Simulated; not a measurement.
# C3H9FTi: one molecule under many settings, part 2 of 2

Gaussian basis; the settings change from run to run.

## (8) wB97M-V/6-31G*

in.yaml reads:

```yaml
crystal:
  periodic: [false, false, false]
  atoms:
    - {symbol: C, position_ang: [-1.584972, 1.088356, -0.028030]}
    - {symbol: Ti, position_ang: [0.306815, 0.357022, -0.370151]}
    - {symbol: C, position_ang: [1.252000, 0.188339, 1.448905]}
    - {symbol: C, position_ang: [0.113797, -1.535298, -1.152956]}
    - {symbol: F, position_ang: [1.207451, 1.407199, -1.460133]}
    - {symbol: H, position_ang: [-2.201292, 0.301829, 0.422147]}
    - {symbol: H, position_ang: [-1.533267, 1.936249, 0.664254]}
    - {symbol: H, position_ang: [-2.054260, 1.421092, -0.959247]}
    - {symbol: H, position_ang: [1.590216, 1.164685, 1.810044]}
    - {symbol: H, position_ang: [0.557405, -0.242207, 2.179132]}
    - {symbol: H, position_ang: [2.120132, -0.473535, 1.354189]}
    - {symbol: H, position_ang: [-0.209959, -2.222583, -0.363185]}
    - {symbol: H, position_ang: [1.062802, -1.889317, -1.567746]}
    - {symbol: H, position_ang: [-0.639769, -1.531030, -1.948420]}
basis:
  gaussian: {orbitals: "6-31G*"}
hamiltonian: {xc: {name: wB97M-V}}
output: {forces: true}
```

Command:

```sh
> dft run in.yaml --threads 2 --pin off --events-out ev --progress --plain --max-ram 32768MiB --backend cpu
```

What it wrote:

```text
Functional definition: wB97M-V
  name "wB97M-V"
  cite "Mardirossian & Head-Gordon, J. Chem. Phys. 144, 214110 (2016) doi:10.1063/1.4952647"
  cite "Becke, J. Chem. Phys. 107, 8554 (1997) doi:10.1063/1.475007"
  cite "Vydrov & Van Voorhis, J. Chem. Phys. 133, 244103 (2010) doi:10.1063/1.3521275"
  # Of w^i u^j: cxij and so on, Table III.
  parameter omega = 0.3/bohr
  parameter cx = 0.15
  parameter cx01 = 1.007
  parameter cx10 = 0.259
  parameter css00 = 0.443
  parameter css04 = -1.437
  parameter css10 = -4.535
  parameter css20 = -3.390
  parameter css43 = 4.278
  parameter cos00 = 1.000
  parameter cos10 = 1.358
  parameter cos20 = 2.924
  parameter cos21 = -8.812
  parameter cos60 = -1.390
  parameter cos61 = 9.142
  parameter b = 6.0
  parameter c = 0.01
  gx(w, u) = 1 - cx + cx01*u + cx10*w
  gss(w, u) = css00 + css04*u^4 + css10*w + css20*w^2 + css43*w^4*u^3
  gos(w, u) = cos00 + cos10*w + (cos20 + cos21*u)*w^2 + (cos60 + cos61*u)*w^6
  exchange = spin_sum(e_x_unif_sr(omega)*gx(b97_w, b97_u_x)) + cx*exact_x_sr(omega) + exact_x_lr(omega)
  correlation = spin_sum(e_c_pw_mod_same_spin*gss(b97_w, b97_u_same))
      + integral(e_c_pw_mod_opposite_spin*gos(b97_w_opposite, b97_u_opposite)) + vv10(b, c)
1209 factors; integrals over basis functions are off by at most 5.6e-4 eV
282 factors; integrals over basis functions are off by at most 3.2e-5 eV
mean field evaluation 1: about -29072.7366 eV, gradient 7.2e1 eV
mean field evaluation 2: about -29031.6615 eV, gradient 1.9e2 eV
mean field evaluation 4: about -29084.7840 eV, gradient 7.8e0 eV
mean field evaluation 8: about -29085.0374 eV, gradient 6.9e-1 eV
mean field evaluation 16: about -29085.0401 eV, gradient 1.1e-3 eV
mean field -29085.04013984 eV, -1068.8555105909 hartree, gradient 7.0e-5 eV, S^2 0.000000; 0 other end points of the search recorded, 0 dependent functions left out
the calculation of the forces begins
reference -29085.04024635 eV, -1068.8555145050 hartree; 29, 29 occupied and 85, 85 virtual orbitals, 1209 factors
Total energy: -29085.04024635 eV, -1068.8555145050 hartree
Atom 0 at    -1.584972     1.088356    -0.028030 Å, force     0.269418    -0.121837    -0.037210 eV/Å
Atom 1 at     0.306815     0.357022    -0.370151 Å, force     0.250491     0.291445    -0.305081 eV/Å
Atom 2 at     1.252000     0.188339     1.448905 Å, force    -0.153555     0.013677    -0.257080 eV/Å
Atom 3 at     0.113797    -1.535298    -1.152956 Å, force     0.019854     0.270301     0.130876 eV/Å
Atom 4 at     1.207451     1.407199    -1.460133 Å, force    -0.268806    -0.313370     0.325487 eV/Å
Atom 5 at    -2.201292     0.301829     0.422147 Å, force    -0.090931    -0.039851     0.037211 eV/Å
Atom 6 at    -1.533267     1.936249     0.664254 Å, force    -0.021960     0.072818     0.060606 eV/Å
Atom 7 at    -2.054260     1.421092    -0.959247 Å, force    -0.068665     0.029939    -0.063581 eV/Å
Atom 8 at     1.590216     1.164685     1.810044 Å, force     0.034881     0.070734     0.060683 eV/Å
Atom 9 at     0.557405    -0.242207     2.179132 Å, force    -0.028720    -0.032364     0.098272 eV/Å
Atom 10 at     2.120132    -0.473535     1.354189 Å, force     0.078447    -0.057100     0.017816 eV/Å
Atom 11 at    -0.209959    -2.222583    -0.363185 Å, force    -0.025679    -0.097648     0.040795 eV/Å
Atom 12 at     1.062802    -1.889317    -1.567746 Å, force     0.070366    -0.061233    -0.038074 eV/Å
Atom 13 at    -0.639769    -1.531030    -1.948420 Å, force    -0.065142    -0.025512    -0.070720 eV/Å
Dipole moment:    -0.133144    -0.155141     0.161310 e Å
```

Wall time 16 s (2 threads of AMD EPYC 7R13, shared host).

Largest force 0.526 eV/Å, dipole 1.25 D.

## (9) B3LYP/def2-TZVP

Set apart from the defaults: multiplicity 3, D3(BJ) dispersion, the search for lower states set to off.

Edit in.yaml of step 8 so:

```diff
@@ -18,4 +18,5 @@
 basis:
-  gaussian: {orbitals: "6-31G*"}
-hamiltonian: {xc: {name: wB97M-V}}
-output: {forces: true}
+  gaussian: {orbitals: def2-TZVP}
+magnetization: {spin_polarized: true, initial_magnetization: 2}
+hamiltonian: {xc: {name: B3LYP}, dispersion: d3bj}
+scf: {lower_state_search: off}
```

The command is unchanged.

What it wrote:

```text
Functional definition: B3LYP
  name "B3LYP"
  cite "Stephens, Devlin, Chabalowski & Frisch, J. Phys. Chem. 98, 11623 (1994) doi:10.1021/j100096a001"
  cite "Becke, Phys. Rev. A 38, 3098 (1988) doi:10.1103/PhysRevA.38.3098"
  cite "Lee, Yang & Parr, Phys. Rev. B 37, 785 (1988) doi:10.1103/PhysRevB.37.785"
  cite "Vosko, Wilk & Nusair, Can. J. Phys. 58, 1200 (1980) doi:10.1139/p80-159"
  parameter a0 = 0.2
  parameter ax = 0.72
  parameter ac = 0.81
  exchange = (1 - a0 - ax)*slater_x + ax*b88_x + a0*exact_x
  correlation = (1 - ac)*vwn_rpa_c + ac*lyp_c
these checks for a lower state are left out or cut short: stability, starts, cluster_reference, orbital_swaps, neighbouring_geometries, increment
1555 factors; their error is unknown
mean field evaluation 1: about -29074.4533 eV, gradient 6.3e1 eV
mean field evaluation 2: about -29054.6132 eV, gradient 8.9e1 eV
mean field evaluation 4: about -29091.3609 eV, gradient 6.4e0 eV
mean field evaluation 8: about -29091.5765 eV, gradient 4.5e-1 eV
mean field evaluation 16: about -29091.5832 eV, gradient 1.6e-1 eV
mean field -29091.75283281 eV, -1069.1021975075 hartree, gradient 6.2e-6 eV, S^2 2.005470; 0 other end points of the search recorded, 0 dependent functions left out
reference -29091.75315488 eV, -1069.1022093433 hartree; 30, 28 occupied and 193, 195 virtual orbitals, 1555 factors
Total energy: -29092.26178026 eV, -1069.1209009812 hartree
Checks for a lower state left out: stability, starts, cluster_reference, orbital_swaps, neighbouring_geometries, increment
```

Run time: 18 s. Hardware: 2 threads of AMD EPYC 7R13, shared host; peak memory 0.86 GiB.

⟨S²⟩ 2.005.

## (10) The runs in one table

| level | charge | multiplicity | geometry | functions | energy (eV) | time |
| --- | --- | --- | --- | --- | --- | --- |
| r2SCANh/x2c-TZVPPall | 0 | 3 | relaxed | 314 | -29208.771 | 55 s |
| CAM-B3LYP/def2-TZVPP | 0 | 1 | relaxed | 314 | -29092.677 | 15 s |
| SVWN5/def2-SVPD | 0 | 1 | shaken | 189 | -28980.824 | 1.7 s |
| revPBE/6-31G* | 0 | 1 | relaxed | 114 | -29085.570 | 2.7 s |
| B3LYP/ANO-RCC-VTZP | 1 | 2 | relaxed | 305 | -29209.067 | 60 s |
| B2PLYP/x2c-TZVPPall | 0 | 1 | relaxed | 314 | -29207.442 | 14 s |
| wB97M-V/6-31G* | 0 | 1 | relaxed | 114 | -29085.040 | 16 s |
| B3LYP/def2-TZVP | 0 | 3 | relaxed | 223 | -29092.262 | 18 s |

## (11) Outcome

This closing draws on all 2 parts.

| quantity | value |
| --- | --- |
| runs | 8 |
| quickest | SVWN5/def2-SVPD, 1.7 s |
| slowest | B3LYP/ANO-RCC-VTZP, 60 s |
| spread of total energies, same state and geometry | 122.4 eV |
| dipole, same state and geometry | 1.11 to 1.53 D |

**Reading.** B3LYP/ANO-RCC-VTZP took 36 times as long as SVWN5/def2-SVPD. The jobs differ in tasks and options as well as level. Total energies at one charge and spin differ by 122 eV between levels, so only differences within one level mean anything. Some of these runs are scalar-relativistic and others not, which shifts the totals of all-electron atoms past neon by several eV an atom and more; core potentials, where a basis has them, take the core out of the total altogether. At the PBE0-D4/def2-TZVP geometry and in the same state, the sound runs without point charges leave forces up to 0.53 eV/Å (wB97M-V/6-31G*). At that geometry and state the dipole changes by 37 % between the lowest and highest value.
